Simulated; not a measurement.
# CH₇AlN₂: a spread of methods and bases, part 2 of 2

Gaussian basis; the settings change from run to run.

### 7 rPW86-PBE/STO-3G

Options: finite nuclei, a point charge of 0.50 e beside it, D3(BJ) dispersion.

The input, in.yaml:

```yaml
crystal:
  periodic: [false, false, false]
  atoms:
    - {symbol: N, position_ang: [-1.198154, 0.512087, 0.240878]}
    - {symbol: C, position_ang: [-0.064482, 1.259123, -0.460950]}
    - {symbol: Al, position_ang: [0.656947, -0.222043, 0.573955]}
    - {symbol: N, position_ang: [1.037709, -1.756835, -0.249920]}
    - {symbol: H, position_ang: [-1.833085, 0.058749, -0.401571]}
    - {symbol: H, position_ang: [-1.730693, 1.082095, 0.883265]}
    - {symbol: H, position_ang: [-0.019728, 2.288394, -0.112417]}
    - {symbol: H, position_ang: [-0.207053, 1.246290, -1.539554]}
    - {symbol: H, position_ang: [1.020030, -0.034565, 2.106661]}
    - {symbol: H, position_ang: [1.280827, -2.610188, 0.224912]}
    - {symbol: H, position_ang: [1.122984, -1.880006, -1.244759]}
basis:
  gaussian: {orbitals: STO-3G, nuclear_model: gaussian, point_charges: [{charge: 0.50, position_ang: [3.881, 0.780, 0.817]}]}
hamiltonian: {xc: {name: rPW86-PBE}, dispersion: d3bj}
output: {forces: true}
```

The run is started by

```sh
> dft run in.yaml --threads 2 --pin off --events-out ev --progress --plain --max-ram 4352MiB
```

Standard output (excerpt; [...] marks lines left out):

```text
Functional definition: rPW86-PBE
  name "rPW86-PBE"
  cite "Murray, Lee & Langreth, J. Chem. Theory Comput. 5, 2754 (2009) doi:10.1021/ct900365q"
  cite "Perdew, Burke & Ernzerhof, Phys. Rev. Lett. 77, 3865 (1996) doi:10.1103/PhysRevLett.77.3865"
  parent pbe
[...]
398 factors; integrals over basis functions are off by at most 7.8e-5 eV
[...]
mean field -10611.49758945 eV, -389.9653436811 hartree, gradient 6.1e-5 eV, S^2 0.000000; 0 other end points of the search recorded, 0 dependent functions left out
[...]
reference -10611.49766689 eV, -389.9653465266 hartree; 20, 20 occupied and 11, 11 virtual orbitals, 398 factors
Total energy: -10611.69294922 eV, -389.9725230199 hartree
Atom 0 at    -1.198154     0.512087     0.240878 Å, force     2.087683    -1.509672     0.893212 eV/Å
Atom 1 at    -0.064482     1.259123    -0.460950 Å, force     1.760715    -0.501692     0.174703 eV/Å
Atom 2 at     0.656947    -0.222043     0.573955 Å, force    -0.498581     0.140533     0.525948 eV/Å
Atom 3 at     1.037709    -1.756835    -0.249920 Å, force    -0.609481     2.677538     1.399449 eV/Å
Atom 4 at    -1.833085     0.058749    -0.401571 Å, force    -1.541820    -0.816438    -1.460509 eV/Å
Atom 5 at    -1.730693     1.082095     0.883265 Å, force    -1.315955     1.317998     1.326241 eV/Å
Atom 6 at    -0.019728     2.288394    -0.112417 Å, force    -0.059621     0.699092     0.227834 eV/Å
Atom 7 at    -0.207053     1.246290    -1.539554 Å, force    -0.136103    -0.014276    -0.701623 eV/Å
Atom 8 at     1.020030    -0.034565     2.106661 Å, force    -0.162575    -0.130962    -1.426786 eV/Å
Atom 9 at     1.280827    -2.610188     0.224912 Å, force     0.442838    -1.554458     0.812884 eV/Å
Atom 10 at     1.122984    -1.880006    -1.244759 Å, force     0.041736    -0.294834    -1.805021 eV/Å
Dipole moment:    -0.536999     0.074583    -0.189689 e Å
```

Wall time 2.1 s (2 threads of Arm Neoverse V1, shared host).

Largest force 3.082 eV/Å, dipole 2.76 D.

### 8 wB97X/def2-mTZVPP

Set apart from the defaults: charge -1, multiplicity 2, density fitting with cc-pVTZ-jkfit.

Edit in.yaml of step 7 so:

```diff
@@ -15,4 +15,6 @@
 basis:
-  gaussian: {orbitals: STO-3G, nuclear_model: gaussian, point_charges: [{charge: 0.50, position_ang: [3.881, 0.780, 0.817]}]}
-hamiltonian: {xc: {name: rPW86-PBE}, dispersion: d3bj}
+  gaussian: {orbitals: def2-mTZVPP, fitting: {mean_field: cc-pVTZ-jkfit}}
+total_charge: -1
+magnetization: {spin_polarized: true, initial_magnetization: 1}
+hamiltonian: {xc: {name: wB97X}}
 output: {forces: true}
```

Launched as before.

Standard output (excerpt; [...] marks lines left out):

```text
Functional definition: wB97X
  name "wB97X"
  cite "Chai & Head-Gordon, J. Chem. Phys. 128, 084106 (2008) doi:10.1063/1.2834918"
  cite "Becke, J. Chem. Phys. 107, 8554 (1997) doi:10.1063/1.475007"
[...]
  # The coefficients of nought are those of the uniform gas.
[...]
      + exact_x_lr(omega)
[...]
      + integral(e_c_pw_opposite_spin*poly(b97_u_opposite, 1, cos1, cos2, cos3, cos4))
568 factors; integrals over basis functions are off by at most 2.1e-1 eV
568 factors; integrals over basis functions are off by at most 7.1e-7 eV
[...]
mean field -10726.43283391 eV, -394.1891360088 hartree, gradient 5.3e-6 eV, S^2 0.752491; 4 other end points of the search recorded, 0 dependent functions left out
[...]
reference -10726.43281826 eV, -394.1891354337 hartree; 21, 20 occupied and 103, 104 virtual orbitals, 568 factors
Total energy: -10726.43281826 eV, -394.1891354337 hartree
[...]
Atom 1 at    -0.064482     1.259123    -0.460950 Å, force    -0.103336     0.207629    -0.243672 eV/Å
Atom 2 at     0.656947    -0.222043     0.573955 Å, force     2.290253     1.309126     0.468304 eV/Å
Atom 3 at     1.037709    -1.756835    -0.249920 Å, force    -0.557714    -1.325924    -0.579062 eV/Å
Atom 4 at    -1.833085     0.058749    -0.401571 Å, force    -0.318660    -0.125619    -0.140328 eV/Å
Atom 5 at    -1.730693     1.082095     0.883265 Å, force    -0.158189     0.025927     0.226955 eV/Å
Atom 6 at    -0.019728     2.288394    -0.112417 Å, force     0.070264     0.070497     0.069302 eV/Å
Atom 7 at    -0.207053     1.246290    -1.539554 Å, force    -0.008802    -0.012190    -0.141090 eV/Å
Atom 8 at     1.020030    -0.034565     2.106661 Å, force    -0.414108    -0.135848     0.390439 eV/Å
Atom 9 at     1.280827    -2.610188     0.224912 Å, force    -0.051847     0.000971    -0.041249 eV/Å
Atom 10 at     1.122984    -1.880006    -1.244759 Å, force     0.160442     0.063156     0.095289 eV/Å
Dipole moment:    -1.357224    -0.042106    -0.569937 e Å
```

Wall time 19 s (2 threads of Arm Neoverse V1, shared host).

Largest force 2.679 eV/Å, ⟨S²⟩ 0.752.

### 9 r2SCAN0/aug-cc-pVDZ

This run has charge +1, multiplicity 2.

Edit in.yaml of step 8 so:

```diff
@@ -15,6 +15,5 @@
 basis:
-  gaussian: {orbitals: def2-mTZVPP, fitting: {mean_field: cc-pVTZ-jkfit}}
-total_charge: -1
+  gaussian: {orbitals: aug-cc-pVDZ}
+total_charge: 1
 magnetization: {spin_polarized: true, initial_magnetization: 1}
-hamiltonian: {xc: {name: wB97X}}
-output: {forces: true}
+hamiltonian: {xc: {name: r2SCAN0}}
```

Launched as before.

Standard output (excerpt; [...] marks lines left out):

```text
Functional definition: r2SCAN0
  name "r2SCAN0"
  cite "Bursch, Neugebauer, Ehlert & Grimme, J. Chem. Phys. 156, 134105 (2022) doi:10.1063/5.0086040"
  cite "Furness, Kaplan, Ning, Perdew & Sun, J. Phys. Chem. Lett. 11, 8208 (2020) doi:10.1021/acs.jpclett.0c02405"
  cite "Furness, Kaplan, Ning, Perdew & Sun, J. Phys. Chem. Lett. 11, 9248 (2020) doi:10.1021/acs.jpclett.0c03077"
  parent r2scan
[...]
1500 factors; their error is unknown
[...]
mean field -10717.12648787 eV, -393.8471341001 hartree, gradient 5.9e-5 eV, S^2 0.772605; 2 other end points of the search recorded, 0 dependent functions left out
reference -10717.12650886 eV, -393.8471348713 hartree; 20, 19 occupied and 139, 140 virtual orbitals, 1500 factors
Total energy: -10717.12650886 eV, -393.8471348713 hartree
```

It took 17 s on 2 threads of Arm Neoverse V1, shared host; peak memory 0.56 GiB.

⟨S²⟩ 0.773.

### 10 B3LYP5/cc-pVTZ

Set apart from the defaults: the search for lower states set to off.

Edit in.yaml of step 9 so:

```diff
@@ -15,5 +15,5 @@
 basis:
-  gaussian: {orbitals: aug-cc-pVDZ}
-total_charge: 1
-magnetization: {spin_polarized: true, initial_magnetization: 1}
-hamiltonian: {xc: {name: r2SCAN0}}
+  gaussian: {orbitals: cc-pVTZ}
+hamiltonian: {xc: {name: B3LYP5}}
+scf: {lower_state_search: off}
+output: {forces: true}
```

Launched as before.

Standard output (excerpt; [...] marks lines left out):

```text
Functional definition: B3LYP5
  name "B3LYP5"
  cite "Stephens, Devlin, Chabalowski & Frisch, J. Phys. Chem. 98, 11623 (1994) doi:10.1021/j100096a001"
  cite "Becke, Phys. Rev. A 38, 3098 (1988) doi:10.1103/PhysRevA.38.3098"
  cite "Lee, Yang & Parr, Phys. Rev. B 37, 785 (1988) doi:10.1103/PhysRevB.37.785"
  cite "Vosko, Wilk & Nusair, Can. J. Phys. 58, 1200 (1980) doi:10.1139/p80-159"
[...]
1219 factors; their error is unknown
[...]
mean field -10727.49877482 eV, -394.2283086148 hartree, gradient 9.3e-6 eV, S^2 0.000000; 0 other end points of the search recorded, 0 dependent functions left out
[...]
reference -10727.49904413 eV, -394.2283185117 hartree; 20, 20 occupied and 202, 202 virtual orbitals, 1219 factors
Total energy: -10727.49904413 eV, -394.2283185117 hartree
Atom 0 at    -1.198154     0.512087     0.240878 Å, force    -0.322476    -0.111000     0.120510 eV/Å
[...]
Atom 2 at     0.656947    -0.222043     0.573955 Å, force     0.152613     0.049826     0.220445 eV/Å
Atom 3 at     1.037709    -1.756835    -0.249920 Å, force     0.042463    -0.135085    -0.052005 eV/Å
Atom 4 at    -1.833085     0.058749    -0.401571 Å, force    -0.048628     0.002783    -0.000975 eV/Å
Atom 5 at    -1.730693     1.082095     0.883265 Å, force    -0.046518     0.008429     0.008175 eV/Å
Atom 6 at    -0.019728     2.288394    -0.112417 Å, force    -0.005831    -0.048283    -0.033934 eV/Å
Atom 7 at    -0.207053     1.246290    -1.539554 Å, force     0.010555     0.012407     0.054714 eV/Å
Atom 8 at     1.020030    -0.034565     2.106661 Å, force    -0.000883    -0.010077    -0.033231 eV/Å
Atom 9 at     1.280827    -2.610188     0.224912 Å, force     0.008534    -0.051324    -0.006560 eV/Å
Atom 10 at     1.122984    -1.880006    -1.244759 Å, force     0.014115    -0.032801    -0.037686 eV/Å
Dipole moment:    -0.523253     0.093738    -0.269185 e Å
Checks for a lower state left out: stability, starts, cluster_reference, orbital_swaps, neighbouring_geometries, increment
```

Run time: 4.4 s. Hardware: 2 threads of Arm Neoverse V1, shared host; peak memory 0.51 GiB.

Largest force 0.442 eV/Å, dipole 2.86 D.

### 11 All runs side by side

```
              level  charge  multiplicity               geometry  functions  energy (eV)   time
  rPW86-PBE/cc-pVTZ       0             1                relaxed        222   -10742.904   11 s
   SPW92/cc-pVTZ-DK       0             3                 shaken        222   -10675.040   13 s
  BCCD(T)/def2-SVPD       0             1   shaken, point charge        140   -10691.799   18 s
 revPBE/aug-cc-pVDZ       1             2                 scaled        159   -10715.587   34 s
B2GP-PLYP/def2-TZVP       0             1                 scaled        172   -10720.028   12 s
   rPW86-PBE/STO-3G       0             1  relaxed, point charge         31   -10611.693  2.1 s
  wB97X/def2-mTZVPP      -1             2                relaxed        124   -10726.433   19 s
r2SCAN0/aug-cc-pVDZ       1             2                relaxed        159   -10717.127   17 s
     B3LYP5/cc-pVTZ       0             1                relaxed        222   -10727.499  4.4 s
```

### 12 Outcome

This closing draws on all 2 parts.

| quantity | value |
| --- | --- |
| runs | 9 |
| quickest | rPW86-PBE/STO-3G, 2.1 s |
| slowest | revPBE/aug-cc-pVDZ, 34 s |
| spread of total energies, same state and geometry | 15.4 eV |
| dipole, same state and geometry | 2.86 to 2.91 D |

What this shows: Run time spans a factor of 16, from rPW86-PBE/STO-3G to revPBE/aug-cc-pVDZ. The jobs differ in tasks and options as well as level. The totals spread over 15 eV; they can't be compared across methods or bases. At the PBE0-D4/def2-TZVP geometry and in the same state, runs without warnings or point charges leave forces up to 0.51 eV/Å (rPW86-PBE/cc-pVTZ), against 4.8 eV/Å where the atoms were moved.
